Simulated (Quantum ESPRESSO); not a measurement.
Crystal: CoIr.

```
CELL_PARAMETERS angstrom
2.67464 0.00000 0.00000
-1.33732 2.31631 0.00000
0.00000 0.00000 4.10252
ATOMIC_POSITIONS crystal
Ir 0.66667 0.33333 0.50000
Co 0.00000 0.00000 0.00000
```

The cell comes from a database or a generator and needn't be the stable form of this composition.

- Program: Quantum ESPRESSO 7.5
- Task: phonons
- Functional: PBE
- Potentials or basis: SSSP 1.3 efficiency PBE
- Cutoff: 748 eV
- Density cutoff: 5987 eV
- k mesh: 9 × 9 × 6
- Occupations: gaussian, width 0.2 eV
- Spin: collinear spin, ferromagnetic start
- Starting moments: [0.6, 2.0] μB
- Mixing beta: 0.3
- Most SCF iterations: 120
- SCF threshold: 4e-10 Ry

The cell and the atoms were relaxed first, to 13.04 Å³/atom (a = 2.681 Å, b = 2.681 Å, c = 4.191 Å, α = 90.00°, β = 90.00°, γ = 120.00°), and the response was taken there.

```
Ir Co
1.0
     2.68076    0.00000    0.00000
    -1.34038    2.32160    0.00000
     0.00000    0.00000    4.19064
Ir Co
1 1
Direct
  0.66667 0.33333 0.50000
  0.00000 0.00000 0.00000
```

Q: What is the highest optical frequency at the zone centre?

A: 259 cm⁻¹, a mode of symmetry A''2 (IR).

Optical modes at Γ, degenerate ones joined:
```
cm⁻¹  components  symmetry     active in
 151           2        E'  IR and Raman
 259           1      A''2            IR
```

Caveat: the mesh is thin for the phonons of a metal.

Timing: the PBE phonon run behind this needed 23 min (wall time) on one thread of Arm Neoverse V2. The host was shared with other jobs.
